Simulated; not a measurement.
**SnSe: scans of the energy surface**

Aim: for SnSe, follow a tetragonal deformation at fixed volume and see what random moves of the atoms cost.

Computed with an electronic-structure code (DFT LDA, scalar-relativistic, plane waves, PAW, unless a step's input says otherwise).

### 1 Starting point

The structure is tetragonal, space group P4/nmm (No. 129). The conventional cell has a = 4.190 Å, b = 4.190 Å, c = 10.980 Å, α = 90.00°, β = 90.00°, γ = 90.00°. Sn (site symmetry 4mm) has 5 Se at 2.67 to 2.96 Å as nearest neighbours. Around Se (site symmetry 4mm) lie 5 Sn at 2.67 to 2.96 Å.

Coordinates:

```cif
data_structure
_symmetry_space_group_name_H-M 'P4/nmm:1'
_symmetry_Int_Tables_number 129
_cell_length_a 4.1899
_cell_length_b 4.1899
_cell_length_c 10.9796
_cell_angle_alpha 90.000
_cell_angle_beta 90.000
_cell_angle_gamma 90.000
_cell_volume 192.75
loop_
_atom_site_label
_atom_site_type_symbol
_atom_site_symmetry_multiplicity
_atom_site_Wyckoff_symbol
_atom_site_fract_x
_atom_site_fract_y
_atom_site_fract_z
_atom_site_occupancy
Sn1 Sn 2 c 0.50000 0.00000 0.37816 1
Se1 Se 2 c 0.50000 0.00000 0.62178 1
```

It goes back to an entry of the Materials Project, which need not be the stable form.

This cell was relaxed beforehand with the same method: volume 48.19 Å³/atom, gap on the mesh 1.46 eV.

### 2 The reference: the undisturbed cell on the scan's mesh

File input.yaml:

```yaml
crystal:
  lattice:
    - [4.1898989379, 0.0, 0.0]
    - [0.0, 4.1898989379, 0.0]
    - [0.0, 0.0, 10.9796229414]
  atoms:
    - { symbol: Sn, position: [0.5, 0.0, 0.3781633338] }
    - { symbol: Sn, position: [0.0, 0.5, 0.6218366662] }
    - { symbol: Se, position: [0.5, 0.0, 0.6217782129] }
    - { symbol: Se, position: [0.0, 0.5, 0.3782217871] }
basis:
  ecutwfc: 420
kpoints:
  mp_grid: { grid: [8, 8, 4] }
hamiltonian:
  xc: lda
scf:
  occupations: { method: gaussian, width: 0.05 }
output:
  forces: true
  stress: true
  eigenvalues: true
```

Launch:

```console
> dft run input.yaml --threads 1 --pin off --max-ram 2560MiB --backend cpu --events-out ev --progress --plain --runs-dir out
```

What it wrote, cut to the lines that bear on the results:

```text
Warning: RAYON_NUM_THREADS=1 ignored (pool sized by the plan → 1); use --threads N
[...]
Pseudopotentials: kind: paw
Pseudopotential: Sn, paw, valence charge 14, recommended cutoff 420 eV (normal), Sn.paw
Pseudopotential: Se, paw, valence charge 16, recommended cutoff 420 eV (normal), Se.paw
Functional definition: SPW92
[...]
Crystal: 4 atoms, lattice volume = 192.750 Å³
Basis set: ecut = 420 eV, 3721 PW (Γ)
Bands: 36, of which v1, the nominal top of the filled ones, is band 30 counted from 1 (29 counted from 0)
Symmetry: 16 space group operations
Space group: P4/nmm (ITA 129), of the structure as read, at distance tolerance 5.8e-5 Å
k-points: 45 of 256
[...]
SCF iter   1: F=—  HF=-22526.799101 eV  |F-HF|=—  |Δ(HF+E_count)|=         —  Δρ=4.22e-3  dr2=3.84e-2  ethr=1.77e-3  ⟨swp⟩=7.0  Hψ=6853  notcnv=0  defer=1
[...]
SCF iter   7: F=-22526.783126 eV  HF=-22526.783126 eV  |F-HF|=7.95e-9  |Δ(HF+E_count)|=   5.47e-8  Δρ=4.45e-6  dr2=3.06e-8  ethr=1.67e-10  ⟨swp⟩=7.3  Hψ=7519  notcnv=0
[...]
SCF converged after 7 iterations
Free energy (F): -22526.783126 eV
[...]
E sigma→0 (E₀):  -22526.783126 eV
Fermi energy:    3.410045 eV
[...]
--- Forces (eV/Å), atoms counted from 1 ---
  atom   1  Sn     0.00000000     0.00000000    -0.01187895
  atom   2  Sn     0.00000000     0.00000000     0.01187895
  atom   3  Se     0.00000000     0.00000000    -0.00645256
  atom   4  Se     0.00000000     0.00000000     0.00645256
[...]
--- Stress (GPa, compression-positive) ---
        0.068414       0.000000       0.000000
        0.000000       0.068414       0.000000
        0.000000       0.000000       0.009834
  P = ⅓ Tr σ = 0.0489 GPa (0.489 kbar)
--- Band table (eV; the first three rows and the last of 45) ---
[...]
```

Wall time 19 s (1 thread of Intel Xeon Platinum 8259CL at 2.50GHz (Skylake/Cascade Lake), shared host); peak memory 0.58 GiB.

Reference values: F = -22526.7831 eV; pressure 0.05 GPa; largest force 0.012 eV/Å; gap on the mesh 0.86 eV.

### 3 Setting up a tetragonal deformation path

At fixed volume and fractional coordinates, lengths along (0.000, 0.000, 1.000) are scaled against those across it; ρ is that ratio over its starting value.

### 4 Point ρ = 0.850

input.yaml: that of step 2 with these lines changed.

```diff
@@ -2,5 +2,5 @@
   lattice:
-    - [4.1898989379, 0.0, 0.0]
-    - [0.0, 4.1898989379, 0.0]
-    - [0.0, 0.0, 10.9796229414]
+    - [4.4231388464, 0.0, 0.0]
+    - [0.0, 4.4231388464, 0.0]
+    - [0.0, 0.0, 9.8522035616]
   atoms:
```

Launch:

```console
> dft run input.yaml --threads 1 --pin off --max-ram 2560MiB --backend cpu --events-out ev --progress --plain --runs-dir out
```

What it wrote, cut to the lines that bear on the results:

```text
Warning: RAYON_NUM_THREADS=1 ignored (pool sized by the plan → 1); use --threads N
[...]
[... 4 set-up lines as earlier in the session ...]
[...]
Crystal: 4 atoms, lattice volume = 192.750 Å³
Basis set: ecut = 420 eV, 3801 PW (Γ)
Bands: 36, of which v1, the nominal top of the filled ones, is band 30 counted from 1 (29 counted from 0)
[... 2 set-up lines as earlier in the session ...]
k-points: 45 of 256
[...]
SCF iter   1: F=—  HF=-22526.094835 eV  |F-HF|=—  |Δ(HF+E_count)|=         —  Δρ=4.15e-3  dr2=2.32e-2  ethr=1.77e-3  ⟨swp⟩=7.4  Hψ=7238  notcnv=0
[...]
SCF iter   6: F=-22526.087789 eV  HF=-22526.087789 eV  |F-HF|=4.07e-9  |Δ(HF+E_count)|=   9.69e-8  Δρ=7.11e-6  dr2=8.15e-8  ethr=1.67e-10  ⟨swp⟩=9.2  Hψ=7470  notcnv=0
[...]
SCF converged after 6 iterations
Free energy (F): -22526.087789 eV
[...]
E sigma→0 (E₀):  -22526.087789 eV
Fermi energy:    2.862323 eV
[...]
--- Forces (eV/Å), atoms counted from 1 ---
  atom   1  Sn     0.00000000     0.00000000    -2.26413747
  atom   2  Sn     0.00000000     0.00000000     2.26413747
  atom   3  Se     0.00000000     0.00000000     2.30479964
  atom   4  Se     0.00000000     0.00000000    -2.30479964
[...]
--- Stress (GPa, compression-positive) ---
       -2.579500       0.000000       0.000000
        0.000000      -2.579500       0.000000
        0.000000       0.000000       9.106919
  P = ⅓ Tr σ = 1.3160 GPa (13.160 kbar)
--- Band table (eV; the first three rows and the last of 45) ---
[...]
```

Wall time 17 s (1 thread of Intel Xeon Platinum 8259CL at 2.50GHz (Skylake/Cascade Lake), shared host); peak memory 0.58 GiB.

### 5 Point ρ = 1.200

input.yaml: that of step 4 with these lines changed.

```diff
@@ -2,5 +2,5 @@
   lattice:
-    - [4.4231388464, 0.0, 0.0]
-    - [0.0, 4.4231388464, 0.0]
-    - [0.0, 0.0, 9.8522035616]
+    - [3.9428458579, 0.0, 0.0]
+    - [0.0, 3.9428458579, 0.0]
+    - [0.0, 0.0, 12.3986649257]
   atoms:
```

Launch:

```console
> dft run input.yaml --threads 1 --pin off --max-ram 2560MiB --backend cpu --events-out ev --progress --plain --runs-dir out
```

What it wrote, cut to the lines that bear on the results:

```text
Warning: RAYON_NUM_THREADS=1 ignored (pool sized by the plan → 1); use --threads N
[...]
[... 4 set-up lines as earlier in the session ...]
[...]
Crystal: 4 atoms, lattice volume = 192.750 Å³
Basis set: ecut = 420 eV, 3785 PW (Γ)
Bands: 36, of which v1, the nominal top of the filled ones, is band 30 counted from 1 (29 counted from 0)
[... 2 set-up lines as earlier in the session ...]
k-points: 45 of 256
[...]
SCF iter   1: F=—  HF=-22526.183812 eV  |F-HF|=—  |Δ(HF+E_count)|=         —  Δρ=5.03e-3  dr2=6.73e-2  ethr=1.77e-3  ⟨swp⟩=7.7  Hψ=7228  notcnv=0  defer=2
[...]
SCF iter   7: F=-22526.159114 eV  HF=-22526.159114 eV  |F-HF|=1.33e-8  |Δ(HF+E_count)|=   1.10e-7  Δρ=3.66e-6  dr2=2.05e-8  ethr=1.67e-10  ⟨swp⟩=9.6  Hψ=7531  notcnv=0
[...]
SCF converged after 7 iterations
Free energy (F): -22526.159114 eV
[...]
E sigma→0 (E₀):  -22526.159114 eV
Entropy (-TS):   -0.000000 eV (-0.000 meV/atom)
Fermi energy:    3.645964 eV
[...]
--- Forces (eV/Å), atoms counted from 1 ---
  atom   1  Sn     0.00000000     0.00000000     0.42334410
  atom   2  Sn     0.00000000     0.00000000    -0.42334410
  atom   3  Se     0.00000000     0.00000000    -0.60854848
  atom   4  Se     0.00000000     0.00000000     0.60854848
[...]
--- Stress (GPa, compression-positive) ---
        5.280411       0.000000       0.000000
        0.000000       5.280411       0.000000
        0.000000       0.000000      -2.591555
  P = ⅓ Tr σ = 2.6564 GPa (26.564 kbar)
--- Band table (eV; the first three rows and the last of 45) ---
[...]
```

Wall time 19 s (1 thread of Intel Xeon Platinum 8259CL at 2.50GHz (Skylake/Cascade Lake), shared host); peak memory 0.58 GiB.

### 6 At ρ = 0.920

input.yaml: that of step 5 with these lines changed.

```diff
@@ -2,5 +2,5 @@
   lattice:
-    - [3.9428458579, 0.0, 0.0]
-    - [0.0, 3.9428458579, 0.0]
-    - [0.0, 0.0, 12.3986649257]
+    - [4.3079858877, 0.0, 0.0]
+    - [0.0, 4.3079858877, 0.0]
+    - [0.0, 0.0, 10.3859440226]
   atoms:
@@ -22 +22,5 @@
   eigenvalues: true
+  write_density: true
+  write_potential: true
+  elf: true
+  volumetric_format: npy
```

Launch:

```console
> dft run input.yaml --threads 1 --pin off --max-ram 2560MiB --backend cpu --events-out ev --progress --plain --runs-dir out
```

What it wrote, cut to the lines that bear on the results:

```text
[...]
SCF converged after 7 iterations
Free energy (F): -22526.617596 eV
[...]
E sigma→0 (E₀):  -22526.617596 eV
Fermi energy:    3.112480 eV
[...]
--- Forces (eV/Å), atoms counted from 1 ---
  atom   1  Sn     0.00000000     0.00000000    -0.89481450
  atom   2  Sn     0.00000000     0.00000000     0.89481450
  atom   3  Se     0.00000000     0.00000000     0.86869895
  atom   4  Se     0.00000000     0.00000000    -0.86869895
[...]
--- Stress (GPa, compression-positive) ---
       -1.542129       0.000000       0.000000
        0.000000      -1.542129       0.000000
        0.000000       0.000000       3.704552
  P = ⅓ Tr σ = 0.2068 GPa (2.068 kbar)
--- Band table (eV; the first three rows and the last of 45) ---
[...]
```

It took 27 s on 1 thread of Intel Xeon Platinum 8259CL at 2.50GHz (Skylake/Cascade Lake), shared host; peak memory 0.58 GiB.

Density in a lattice plane of the grid's cell (edges 4.31 and 10.39 Å, at 0.000 of the third edge), which holds Sn and Se.

Ten even steps from ' ' (0.00 e/Å³) to '@' (27.74 e/Å³):
```
                    
                    
                    
                    
                    
                    
        ::##::      
        ::@@::      
                    
                    
                    
        ::==::      
        ..--..      
                    
                    
                    
                    
                    
                    
                    
```
Columns run along the first of these edges and rows up along the second, over one cell in 10 and 20 even steps from the bottom left corner. Atoms in the plane (fractional): Sn at (0.50, 0.38), Se at (0.50, 0.62).

ELF in the same plane.

Values, 12 rows by 6 columns:
```
0.00 0.00 0.00 0.01 0.00 0.00
0.00 0.01 0.09 0.21 0.09 0.01
0.01 0.11 0.63 0.77 0.63 0.11
0.05 0.43 0.81 0.59 0.81 0.43
0.05 0.44 0.75 0.40 0.75 0.44
0.03 0.12 0.45 0.56 0.45 0.12
0.05 0.18 0.31 0.04 0.31 0.18
0.05 0.27 0.37 0.07 0.37 0.27
0.01 0.14 0.69 0.70 0.69 0.14
0.00 0.02 0.35 0.67 0.35 0.02
0.00 0.00 0.02 0.06 0.02 0.00
0.00 0.00 0.00 0.00 0.00 0.00
```
Columns run along the first of these edges and rows up along the second, over one cell in 6 and 12 even steps from the bottom left corner. Atoms in the plane (fractional): Sn at (0.50, 0.38), Se at (0.50, 0.62).

Both are smooth fields of the valence electrons: close to the nuclei they are not physical.

Outside the cores ELF peaks at 0.84 beside Se, off the lines to its neighbours, 0.9 Å from Se; 0.82 outside the outer layer, 1.7 Å from Sn; 0.78 in the shell around Se, 0.9 Å from Se.

### 7 ρ = 1.100

input.yaml: that of step 6 with these lines changed.

```diff
@@ -2,5 +2,5 @@
   lattice:
-    - [4.3079858877, 0.0, 0.0]
-    - [0.0, 4.3079858877, 0.0]
-    - [0.0, 0.0, 10.3859440226]
+    - [4.058877891, 0.0, 0.0]
+    - [0.0, 4.058877891, 0.0]
+    - [0.0, 0.0, 11.6999107652]
   atoms:
@@ -22,5 +22 @@
   eigenvalues: true
-  write_density: true
-  write_potential: true
-  elf: true
-  volumetric_format: npy
```

Launch:

```console
> dft run input.yaml --threads 1 --pin off --max-ram 2560MiB --backend cpu --events-out ev --progress --plain --runs-dir out
```

What it wrote, cut to the lines that bear on the results:

```text
[...]
SCF converged after 7 iterations
Free energy (F): -22526.596810 eV
[...]
E sigma→0 (E₀):  -22526.596810 eV
Fermi energy:    3.602480 eV
[...]
--- Forces (eV/Å), atoms counted from 1 ---
  atom   1  Sn     0.00000000     0.00000000     0.43078048
  atom   2  Sn     0.00000000     0.00000000    -0.43078048
  atom   3  Se     0.00000000     0.00000000    -0.46323908
  atom   4  Se     0.00000000     0.00000000     0.46323908
[...]
--- Stress (GPa, compression-positive) ---
        2.468756       0.000000       0.000000
        0.000000       2.468756       0.000000
        0.000000       0.000000      -2.119440
  P = ⅓ Tr σ = 0.9394 GPa (9.394 kbar)
--- Band table (eV; the first three rows and the last of 45) ---
[...]
```

It took 20 s on 1 thread of Intel Xeon Platinum 8259CL at 2.50GHz (Skylake/Cascade Lake), shared host; peak memory 0.57 GiB.

(Part 1 of 2 ends here.)
